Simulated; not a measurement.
# Pt: two normal modes frozen in

Aim: map the energy of Pt (P6_3/mmc, No. 194; 4 atoms in the cell) over two coordinates, and find its wells, ridges and stiffness.

Method: DFT PBE, scalar-relativistic, plane waves, PAW.

### Step 1. The system as given

The structure is hexagonal, space group P6_3/mmc (No. 194). Conventional cell: a = 2.761 Å, b = 2.761 Å, c = 4.792 Å, α = 90.00°, β = 90.00°, γ = 120.00°. Pt (site symmetry -6m2) is surrounded by 12 Pt at 2.76 to 2.88 Å.

As a file:

```xyz
2
Lattice="2.7607 0.0000 0.0000 -1.3803 2.3908 0.0000 0.0000 0.0000 4.7921" Properties=species:S:1:pos:R:3 pbc="T T T"
Pt    1.3803    0.7969    3.5941
Pt    0.0000    1.5939    1.1980
```

Source of the structure: the Materials Project (structure only).

### Step 2. Quick check of gap, pressure and forces

Contents of input.yaml:

```yaml
crystal:
  lattice:
    - [2.7606656158, 0.0, 0.0]
    - [-1.3803328079, 2.3908065546, 0.0]
    - [0.0, 0.0, 4.792134]
  atoms:
    - { symbol: Pt, position: [0.66666667, 0.33333333, 0.75] }
    - { symbol: Pt, position: [0.33333333, 0.66666667, 0.25] }
basis:
  ecutwfc: 420
kpoints:
  mp_grid: { grid: [9, 9, 4] }
hamiltonian:
  xc: pbe
  pseudopotentials: { kind: paw, paw: { folder: soft_1 } }
scf:
  occupations: { method: gaussian, width: 0.1 }
output:
  forces: true
  stress: true
  eigenvalues: true
```

Run with:

```
$ dft run input.yaml --threads 4 --pin off --max-ram 8192MiB --backend cpu --events-out ev --progress --plain --runs-dir out
```

Output (excerpt; [...] marks lines left out):

```text
[...]
SCF converged after 7 iterations
Free energy (F): -25049.304353 eV
[...]
E sigma→0 (E₀):  -25049.291991 eV
Entropy (-TS):   -0.024723 eV (-12.362 meV/atom)
Fermi energy:    21.923466 eV
[...]
--- Forces (eV/Å), atoms counted from 1 ---
  atom   1  Pt     0.00000000     0.00000000    -0.00000000
  atom   2  Pt     0.00000000    -0.00000000     0.00000000
[...]
--- Stress (GPa, compression-positive) ---
       -1.021953      -0.000000      -0.000000
        0.000000      -1.021953      -0.000000
       -0.000000      -0.000000      -0.485214
  P = ⅓ Tr σ = -0.8430 GPa (-8.430 kbar)
--- Band table (eV; the first three rows and the last of 36) ---
  k-point 0: bands = ["-76.4447", "-76.4258", "-30.6563", "-30.4614", "-30.4614", "-30.4217", "-30.4217", "-30.3290", "12.2387", "14.8777", "17.9926", "18.5181", "18.5181", "18.8821", "18.8821", "20.1329", "20.1329", "21.2108", "21.7082", "21.7082", "26.5970", "37.0438"]
[...]
```

It took 1.1 s on 4 threads of Arm Neoverse N1, shared host; peak memory 0.28 GiB.

From the probe: pressure -0.8 GPa, largest force 0.00 eV/Å, gap on this mesh none (metal). The gap decides the next run's mesh: 18×18×10 points.

### Step 3. The relaxation

input.yaml, as its differences from that of step 2:

```diff
@@ -11,3 +11,3 @@
 kpoints:
-  mp_grid: { grid: [9, 9, 4] }
+  mp_grid: { grid: [18, 18, 10] }
 hamiltonian:
@@ -21 +21,6 @@
   eigenvalues: true
+relax:
+  adjacent_minimum: "off"
+  f_tol: 0.005
+  max_steps: 80
+  cell: { stress_tol: 0.05 }
```

Run with:

```
$ dft run input.yaml --threads 4 --pin off --max-ram 8192MiB --backend cpu --events-out ev --progress --plain --runs-dir out
```

Output:

```text
Warning: RAYON_NUM_THREADS=4 ignored (pool sized by the plan → 4); use --threads N
Engine: dft, aarch64-unknown-linux-gnu
Pseudopotentials: kind: paw
Pseudopotential: Pt, paw, valence charge 18, recommended cutoff 420 eV (normal), <dir>
Functional definition: PBE
  parameter kappa = 0.804
  parameter beta = 0.06672455060314922
  exchange = pbe_x(kappa = kappa, mu = beta*pi^2/3)
  correlation = pbe_c(beta = beta)
Crystal: 2 atoms, lattice volume = 31.629 Å³
Basis set: ecut = 420 eV, 623 PW (Γ), exchange–correlation on 40×40×72 points (8 copies of the dense FFT grid, shifted against one another)
Bands: 22, of which v1, the nominal top of the filled ones, is band 18 counted from 1 (17 counted from 0)
Symmetry: 24 space group operations
Space group: P63/mmc (ITA 194), of the structure as read, at distance tolerance 3.2e-5 Å
k-points: 222 of 3240
Non-local potential: Pt, projectors of the file, l = 0: 3, l = 1: 2, l = 2: 2, l = 3: 1
PAW form: soft (Blöchl's): semilocal exchange-correlation on the pseudo side does not see the compensation charge
PAW one-centre angular grid: Pt, 590 points (default); XC on 64 Gauss nodes
Initial density: superposition of atomic densities (chi_scale 0.1, normalization cell)
Initial wavefunctions: pseudopotential atomic-orbital guess
Functional: x = pbe(κ = 0.804, μ = 0.2195149727645171), c = pbe(β = 0.06672455060314922)
SCF iter   1: F=—  HF=-25049.992306 eV  |F-HF|=—  |Δ(HF+E_count)|=         —  Δρ=8.50e-2  dr2=2.21e0  ethr=3.10e-3  ⟨swp⟩=4.2  Hψ=18186  notcnv=0
preconditioner: auto → Kerker (q_TF=auto, 2.788 Å⁻¹)  [metal: Δε(μ)=0.002 eV  Ē_g=8.913 eV  σ=0.100 eV  W_gap=0.01  n_scr=10 (ndim 8)  ℏωp=29.5 eV  f_vac=0.000  D(μ)=3.28/eV (n_scr^D=36)]
SCF iter   2: F=—  HF=-25049.478392 eV  |F-HF|=—  |Δ(HF+E_count)|=   5.14e-1  Δρ=4.46e-2  dr2=6.05e-1  ethr=3.10e-3  ⟨swp⟩=2.6  Hψ=8821  notcnv=0  defer=7
SCF iter   3: F=—  HF=-25049.307911 eV  |F-HF|=—  |Δ(HF+E_count)|=   1.70e-1  Δρ=6.66e-3  dr2=7.03e-3  ethr=1.68e-3  ⟨swp⟩=2.0  Hψ=7842  notcnv=0  defer=7
SCF iter   4: F=—  HF=-25049.308997 eV  |F-HF|=—  |Δ(HF+E_count)|=   1.09e-3  Δρ=1.13e-3  dr2=4.18e-4  ethr=1.95e-5  ⟨swp⟩=1.7  Hψ=7570  notcnv=0  defer=4
SCF iter   5: F=—  HF=-25049.309012 eV  |F-HF|=—  |Δ(HF+E_count)|=   1.50e-5  Δρ=3.82e-4  dr2=3.31e-5  ethr=1.16e-6  ⟨swp⟩=2.1  Hψ=7122  notcnv=0  defer=4
SCF iter   6: F=—  HF=-25049.309011 eV  |F-HF|=—  |Δ(HF+E_count)|=   4.91e-7  Δρ=5.84e-5  dr2=8.34e-7  ethr=9.20e-8  ⟨swp⟩=2.7  Hψ=9221  notcnv=0  defer=4
SCF iter   7: F=-25049.309011 eV  HF=-25049.309011 eV  |F-HF|=8.93e-9  |Δ(HF+E_count)|=   1.48e-7  Δρ=1.11e-5  dr2=3.00e-8  ethr=2.78e-10  ⟨swp⟩=5.0  Hψ=19233  notcnv=0
SCF 1 converged in 7 iterations: F = -25049.309011 eV  dr2 = 3.00e-8
relax step   1: F+E_penalty+E_count = -25049.30901133 eV  Δ(F+E_penalty+E_count) = +0.000e0 eV  max|allowed force component| = 8.789e-17 eV/Å  Δτ_max = 0.0000 Å  P = -0.903 GPa  Ω = 31.629 Å³  (7 SCF iters, dr2 threshold 1.00e-7 eV, accepted)
Crystal: 2 atoms, lattice volume = 31.254 Å³
Basis set: ecut = 420 eV, 597 PW (Γ), exchange–correlation on 40×40×72 points (8 copies of the dense FFT grid, shifted against one another)
Initial density: handed on by an earlier stage of this run
Initial wavefunctions: those handed on with the density
iter 1 solved again at ethr=6.00e-7 eV; its pass at ethr=3.10e-3 eV (dr2=2.16e-4 eV) is discarded
SCF iter   1: F=—  HF=-25049.308047 eV  |F-HF|=—  |Δ(HF+E_count)|=         —  Δρ=9.09e-4  dr2=1.71e-4  ethr=6.00e-7  ⟨swp⟩=2.6  Hψ=26338  notcnv=0
preconditioner: auto → Kerker (q_TF=auto, 2.793 Å⁻¹)  [metal: Δε(μ)=0.002 eV  Ē_g=9.135 eV  σ=0.100 eV  W_gap=0.01  n_scr=10 (ndim 8)  ℏωp=29.7 eV  f_vac=0.000  D(μ)=3.82/eV (n_scr^D=42)]
SCF iter   2: F=—  HF=-25049.308029 eV  |F-HF|=—  |Δ(HF+E_count)|=   1.76e-5  Δρ=5.25e-4  dr2=5.33e-5  ethr=4.74e-7  ⟨swp⟩=1.0  Hψ=4884  notcnv=0
SCF iter   3: F=—  HF=-25049.308022 eV  |F-HF|=—  |Δ(HF+E_count)|=   6.96e-6  Δρ=7.86e-5  dr2=1.62e-6  ethr=1.48e-7  ⟨swp⟩=2.4  Hψ=7047  notcnv=0
iter 4 did not close the SCF: its close was put off for the readings that it lacked (scf_convergence_deferred on its scf_iter line)
SCF iter   4: F=-25049.308022 eV  HF=-25049.308022 eV  |F-HF|=1.95e-8  |Δ(HF+E_count)|=   6.28e-8  Δρ=1.85e-5  dr2=6.24e-8  ethr=4.49e-9  ⟨swp⟩=2.3  Hψ=6716  notcnv=0
iter 5 did not close the SCF: its close was put off for the readings that it lacked (scf_convergence_deferred on its scf_iter line)
SCF iter   5: F=-25049.308022 eV  HF=-25049.308022 eV  |F-HF|=7.17e-10  |Δ(HF+E_count)|=   2.47e-8  Δρ=3.74e-6  dr2=3.40e-9  ethr=1.73e-10  ⟨swp⟩=2.4  Hψ=7020  notcnv=0
SCF iter   6: F=-25049.308022 eV  HF=-25049.308022 eV  |F-HF|=2.18e-11  |Δ(HF+E_count)|=  9.57e-10  Δρ=8.18e-7  dr2=1.49e-10  ethr=9.44e-12  ⟨swp⟩=1.3  Hψ=12342  notcnv=0
SCF 2 converged in 6 iterations: F = -25049.308022 eV  dr2 = 1.49e-10
relax step   2: F+E_penalty+E_count = -25049.30802231 eV  Δ(F+E_penalty+E_count) = +9.890e-4 eV  max|allowed force component| = 7.401e-17 eV/Å  Δτ_max = 0.0000 Å  P = +1.966 GPa  Ω = 31.254 Å³  energy of the carried Pulay correction = +1.665e-4 eV  (6 SCF iters, dr2 threshold 2.00e-7 eV, rejected (line search))
Crystal: 2 atoms, lattice volume = 31.507 Å³
iter 1 solved again at ethr=1.45e-7 eV; its pass at ethr=3.10e-3 eV (dr2=5.22e-5 eV) is discarded
SCF iter   1: F=—  HF=-25049.309451 eV  |F-HF|=—  |Δ(HF+E_count)|=         —  Δρ=5.95e-4  dr2=7.70e-5  ethr=1.45e-7  ⟨swp⟩=3.2  Hψ=25590  notcnv=0
preconditioner: auto → Kerker (q_TF=auto, 2.790 Å⁻¹)  [metal: Δε(μ)=0.002 eV  Ē_g=9.062 eV  σ=0.100 eV  W_gap=0.01  n_scr=10 (ndim 8)  ℏωp=29.6 eV  f_vac=0.000  D(μ)=3.83/eV (n_scr^D=42)]
SCF iter   2: F=—  HF=-25049.309441 eV  |F-HF|=—  |Δ(HF+E_count)|=   9.87e-6  Δρ=3.53e-4  dr2=2.53e-5  ethr=1.45e-7  ⟨swp⟩=1.6  Hψ=6003  notcnv=0
SCF iter   3: F=—  HF=-25049.309437 eV  |F-HF|=—  |Δ(HF+E_count)|=   3.32e-6  Δρ=4.41e-5  dr2=4.39e-7  ethr=7.02e-8  ⟨swp⟩=2.2  Hψ=6698  notcnv=0
SCF iter   4: F=—  HF=-25049.309440 eV  |F-HF|=—  |Δ(HF+E_count)|=   2.35e-6  Δρ=1.08e-5  dr2=2.12e-8  ethr=1.22e-9  ⟨swp⟩=2.4  Hψ=7088  notcnv=0
SCF iter   5: F=—  HF=-25049.309440 eV  |F-HF|=—  |Δ(HF+E_count)|=   9.12e-9  Δρ=1.96e-6  dr2=8.90e-10  ethr=5.88e-11  ⟨swp⟩=2.4  Hψ=7079  notcnv=0
SCF iter   6: F=—  HF=-25049.309440 eV  |F-HF|=—  |Δ(HF+E_count)|=  2.80e-10  Δρ=4.31e-7  dr2=4.07e-11  ethr=2.47e-12  ⟨swp⟩=2.2  Hψ=6264  notcnv=0
SCF iter   7: F=-25049.309440 eV  HF=-25049.309440 eV  |F-HF|=3.64e-12  |Δ(HF+E_count)|=  1.09e-11  Δρ=9.11e-8  dr2=2.07e-12  ethr=1.00e-12  ⟨swp⟩=5.0  Hψ=20121  notcnv=0
SCF 3 converged in 7 iterations: F = -25049.309440 eV  dr2 = 2.07e-12
relax step   3: F+E_penalty+E_count = -25049.30943971 eV  Δ(F+E_penalty+E_count) = -4.284e-4 eV  max|allowed force component| = 1.850e-16 eV/Å  Δτ_max = 0.0000 Å  P = -0.003 GPa  Ω = 31.507 Å³  energy of the carried Pulay correction = +5.321e-5 eV  (7 SCF iters, accepted)
Crystal: 2 atoms, lattice volume = 31.505 Å³
iter 1 solved again at ethr=1.50e-9 eV; its pass at ethr=3.10e-3 eV (dr2=5.38e-7 eV) is discarded
SCF iter   1: F=—  HF=-25049.309445 eV  |F-HF|=—  |Δ(HF+E_count)|=         —  Δρ=3.85e-5  dr2=1.46e-7  ethr=1.50e-9  ⟨swp⟩=2.0  Hψ=23057  notcnv=0
preconditioner: auto → Kerker (q_TF=auto, 2.790 Å⁻¹)  [metal: Δε(μ)=0.002 eV  Ē_g=9.061 eV  σ=0.100 eV  W_gap=0.01  n_scr=10 (ndim 8)  ℏωp=29.6 eV  f_vac=0.000  D(μ)=3.83/eV (n_scr^D=42)]
SCF iter   2: F=—  HF=-25049.309442 eV  |F-HF|=—  |Δ(HF+E_count)|=   2.30e-6  Δρ=1.84e-5  dr2=3.10e-8  ethr=4.05e-10  ⟨swp⟩=1.0  Hψ=4884  notcnv=0
iter 3 did not close the SCF: its close was put off for the readings that it lacked (scf_convergence_deferred on its scf_iter line)
SCF iter   3: F=-25049.309442 eV  HF=-25049.309442 eV  |F-HF|=1.24e-10  |Δ(HF+E_count)|=   5.41e-9  Δρ=2.43e-6  dr2=7.90e-10  ethr=8.62e-11  ⟨swp⟩=1.7  Hψ=6349  notcnv=0
iter 4 did not close the SCF: its close was put off for the readings that it lacked (scf_convergence_deferred on its scf_iter line)
SCF iter   4: F=-25049.309442 eV  HF=-25049.309442 eV  |F-HF|=7.28e-12  |Δ(HF+E_count)|=  1.56e-10  Δρ=3.74e-7  dr2=3.25e-11  ethr=2.19e-12  ⟨swp⟩=2.4  Hψ=7145  notcnv=0
iter 5 did not close the SCF: its close was put off for the readings that it lacked (scf_convergence_deferred on its scf_iter line)
SCF iter   5: F=-25049.309442 eV  HF=-25049.309442 eV  |F-HF|=3.64e-12  |Δ(HF+E_count)|=    0.00e0  Δρ=8.19e-8  dr2=2.08e-12  ethr=1.00e-12  ⟨swp⟩=1.0  Hψ=4884  notcnv=0
iter 6 did not close the SCF: its close was put off for the readings that it lacked (scf_convergence_deferred on its scf_iter line)
SCF iter   6: F=-25049.309442 eV  HF=-25049.309442 eV  |F-HF|=7.28e-12  |Δ(HF+E_count)|=  7.28e-12  Δρ=2.12e-8  dr2=6.66e-14  ethr=1.00e-12  ⟨swp⟩=1.0  Hψ=4884  notcnv=0
SCF iter   7: F=-25049.309442 eV  HF=-25049.309442 eV  |F-HF|=3.64e-12  |Δ(HF+E_count)|=  3.64e-12  Δρ=5.50e-9  dr2=5.87e-15  ethr=1.00e-12  ⟨swp⟩=1.0  Hψ=10656  notcnv=0
SCF 4 converged in 7 iterations: F = -25049.309442 eV  dr2 = 5.87e-15
relax step   4: F+E_penalty+E_count = -25049.30944239 eV  Δ(F+E_penalty+E_count) = -2.683e-6 eV  max|allowed force component| = 3.701e-17 eV/Å  Δτ_max = 0.0000 Å  P = +0.012 GPa  Ω = 31.505 Å³  energy of the carried Pulay correction = +5.390e-5 eV  (7 SCF iters, dr2 threshold 9.62e-9 eV, accepted)
Basis set: ecut = 420 eV, 597 PW (Γ), exchange–correlation on 40×40×64 points (8 copies of the dense FFT grid, shifted against one another)
Initial wavefunctions: pseudopotential atomic-orbital guess (no wavefunctions were taken with the density)
iter 1 solved again at ethr=8.07e-9 eV; its pass at ethr=3.10e-3 eV (dr2=2.91e-6 eV) is discarded
SCF iter   1: F=—  HF=-25049.309418 eV  |F-HF|=—  |Δ(HF+E_count)|=         —  Δρ=1.04e-5  dr2=6.12e-9  ethr=8.07e-9  ⟨swp⟩=3.8  Hψ=34537  notcnv=0
SCF iter   2: F=—  HF=-25049.309388 eV  |F-HF|=—  |Δ(HF+E_count)|=   3.06e-5  Δρ=5.76e-6  dr2=1.67e-9  ethr=1.70e-11  ⟨swp⟩=2.0  Hψ=8834  notcnv=0
iter 3 did not close the SCF: its close was put off for the readings that it lacked (scf_convergence_deferred on its scf_iter line)
SCF iter   3: F=-25049.309388 eV  HF=-25049.309388 eV  |F-HF|=1.09e-11  |Δ(HF+E_count)|=   1.06e-9  Δρ=3.91e-7  dr2=1.08e-11  ethr=4.65e-12  ⟨swp⟩=2.1  Hψ=8700  notcnv=0
iter 4 did not close the SCF: its close was put off for the readings that it lacked (scf_convergence_deferred on its scf_iter line)
SCF iter   4: F=-25049.309388 eV  HF=-25049.309388 eV  |F-HF|=1.46e-11  |Δ(HF+E_count)|=  3.64e-12  Δρ=8.71e-8  dr2=4.85e-13  ethr=1.00e-12  ⟨swp⟩=1.0  Hψ=4884  notcnv=0
iter 5 did not close the SCF: its close was put off for the readings that it lacked (scf_convergence_deferred on its scf_iter line)
SCF iter   5: F=-25049.309388 eV  HF=-25049.309388 eV  |F-HF|=7.28e-12  |Δ(HF+E_count)|=  2.18e-11  Δρ=1.95e-8  dr2=5.21e-14  ethr=1.00e-12  ⟨swp⟩=1.0  Hψ=4884  notcnv=0
iter 6 did not close the SCF: its close was put off for the readings that it lacked (scf_convergence_deferred on its scf_iter line)
SCF iter   6: F=-25049.309388 eV  HF=-25049.309388 eV  |F-HF|=7.28e-12  |Δ(HF+E_count)|=  7.28e-12  Δρ=2.98e-9  dr2=1.67e-15  ethr=1.00e-12  ⟨swp⟩=1.0  Hψ=4884  notcnv=0
SCF iter   7: F=-25049.309388 eV  HF=-25049.309388 eV  |F-HF|=7.28e-12  |Δ(HF+E_count)|=  1.09e-11  Δρ=4.56e-10  dr2=3.53e-17  ethr=1.00e-12  ⟨swp⟩=2.0  Hψ=13391  notcnv=0
SCF 5 converged in 7 iterations: F = -25049.309388 eV  dr2 = 3.53e-17
relax step   5: F+E_penalty+E_count = -25049.30938761 eV  Δ(F+E_penalty+E_count) = +5.478e-5 eV  max|allowed force component| = 7.401e-17 eV/Å  Δτ_max = 0.0000 Å  P = +0.013 GPa  Ω = 31.505 Å³  stress off target by 2.89e-2 GPa  SCF on the basis re-selected at this cell (its energy is not comparable with the rows above)  (7 SCF iters)
basis re-selected at this cell: Δ(F+E_penalty+E_count) = +5.478e-5 eV, ΔP = +0.002 GPa vs the last step (what re-selecting the basis moved, of the pressure what is left beyond the Pulay correction that the steps carried, after the strain that the cell walked since its last selection, with what the two solves' SCF thresholds leave and, on support functions, any second-order correction that the steps lacked; it is no measure of the basis error at this ecutwfc). The dense FFT grid was sized anew with the basis: this SCF ran on 20×20×32 points, the steps before it on 20×20×36, so part of this shift can come from that change (see relax.cell in the input reference). This SCF's stress stands 2.89e-2 GPa from its target on what of the cell is left free (relax.cell.stress_tol is 5.00e-2 GPa) and its largest allowed force component is 7.40e-17 eV/Å (relax.f_tol is 5.00e-3 eV/Å): within both
SCF converged after 7 iterations
Free energy (F): -25049.309388 eV
Harris-Foulkes:  -25049.309388 eV  (|F-HF|=7.28e-12)
Internal energy: -25049.290221 eV  (E = F + TS)
E sigma→0 (E₀):  -25049.299804 eV
Entropy (-TS):   -0.019167 eV (-9.583 meV/atom)
Fermi energy:    22.046954 eV
--- Per-component energies (eV) ---
  E_band       = -297.130717
  E_kinetic    = 1192.310544
  E_local      = -2969.525987  (includes V_loc(G=0)·N_el)
  E_nonlocal   = 407.477357
  E_hartree    = 1124.550302
  E_xc         = -464.059275
  E_vxc        = -541.963084  (∫ρ·V_xc dr)
  E_paw        = -18967.435014  (= ΣΔE_a)
  E_vpaw       = -634.532461  (= ΣTr[D̂ρ^β])
  E_aug_tail   = 0.002311  (compensation charges beyond the density's cutoff)
  E_ewald      = -5372.610460
  E_smearing   = -0.019167  (= −TS)
  E_closure    = -0.000000  (closes the sum)
  Σ components = -25049.309388   (vs F -25049.309388, Δ=0.00e0)
--- Forces (eV/Å), atoms counted from 1 ---
  atom   1  Pt     0.00000000    -0.00000000     0.00000000
  atom   2  Pt    -0.00000000     0.00000000    -0.00000000
  max |Σ_I F_I| component: 9.25e-18 eV/Å
--- Stress (GPa, compression-positive) ---
        0.028939      -0.000000       0.000000
       -0.000000       0.028939      -0.000000
        0.000000      -0.000000      -0.017764
  P = ⅓ Tr σ = 0.0134 GPa (0.134 kbar)
--- Band table (eV; the first three rows and the last of 222) ---
  k-point 0: bands = ["-76.3354", "-76.3159", "-30.5462", "-30.3550", "-30.3550", "-30.3143", "-30.3143", "-30.2118", "12.3137", "14.9646", "18.1030", "18.6132", "18.6132", "18.9824", "18.9824", "20.2320", "20.2320", "21.3233", "21.8276", "21.8276", "26.7669", "37.1438"]
  k-point 1: bands = ["-76.3349", "-76.3164", "-30.5381", "-30.3541", "-30.3541", "-30.3153", "-30.3153", "-30.2201", "12.3999", "14.9530", "18.0810", "18.5997", "18.5997", "18.9570", "18.9570", "20.2963", "20.2963", "20.9070", "21.8103", "21.8103", "27.3428", "36.8059"]
  k-point 2: bands = ["-76.3335", "-76.3178", "-30.5148", "-30.3512", "-30.3512", "-30.3182", "-30.3182", "-30.2443", "12.6519", "14.9032", "18.0249", "18.5723", "18.5723", "18.8880", "18.8880", "20.0231", "20.4711", "20.4711", "21.7530", "21.7530", "28.7129", "36.3739"]
  k-point 221: bands = ["-76.2988", "-76.2988", "-30.6282", "-30.6282", "-30.6021", "-30.6021", "-30.2991", "-30.2991", "16.9517", "16.9517", "17.5495", "17.5495", "18.3860", "18.3860", "19.6437", "19.6437", "21.8804", "21.8804", "28.6221", "28.6221", "28.6543", "28.6543"]
--- Relaxed structure (4 steps of the walk, 3 accepted, 1 SCFs on fresh bases) ---
  F+E_penalty+E_count = -25049.30938761 eV   max|allowed force component| = 7.401e-17 eV/Å   (the final SCF, on the basis selected at the relaxed cell)
  cell:  # Å, volume = 31.5046 Å³
    - [2.7585277425284285, 2.241630167003301e-34, 1.7933041336026406e-33]
    - [-1.3792638712642142, 2.388955102073758, -1.4010995063518156e-19]
    - [3.112928151044447e-33, -2.808364636947001e-19, 4.780667752600912]
  atoms:
    - { symbol: Pt, position: [0.6666666666666666, 0.3333333333333333, 0.7499999999999999] }
    - { symbol: Pt, position: [0.3333333333333333, 0.6666666666666666, 0.25] }
```

It took 17 s on 4 threads of Arm Neoverse N1, shared host; peak memory 0.42 GiB.

Relaxation path:

| step | E - E(step 1) (eV/cell) | largest force component (eV/Å) | pressure (GPa) | volume (Å³) |
| --- | --- | --- | --- | --- |
| 1 | 0.0000 | 0.0000 | -0.90 | 31.63 |
| 2 | 0.0010 | 0.0000 | 1.97 | 31.25 |
| 3 | -0.0004 | 0.0000 | 0.00 | 31.51 |
| 4 | -0.0004 | 0.0000 | 0.01 | 31.50 |
| 5 | -0.0004 | 0.0000 | 0.01 | 31.50 |

Step 1 is the start. Step 5 repeats the geometry before it on a plane-wave basis chosen anew for that cell, so its energy need not be comparable with the rows above. Step 2 was tried and not accepted.

|  | before | after | change |
| --- | --- | --- | --- |
| a (Å) | 2.761 | 2.759 | -0.1 % |
| b (Å) | 2.761 | 2.759 | -0.1 % |
| c (Å) | 4.792 | 4.781 | -0.2 % |
| volume (Å³/atom) | 15.81 | 15.75 | -0.4 % |
| shortest distance (Å) | 2.761 | 2.759 | -0.1 % |
| space group (0.01 Å) | P6_3/mmc | P6_3/mmc | same |

Forces and stress were held to the start's 24 operations: a distortion of lower symmetry was not tested.

(Part 1 of 3 ends here.)
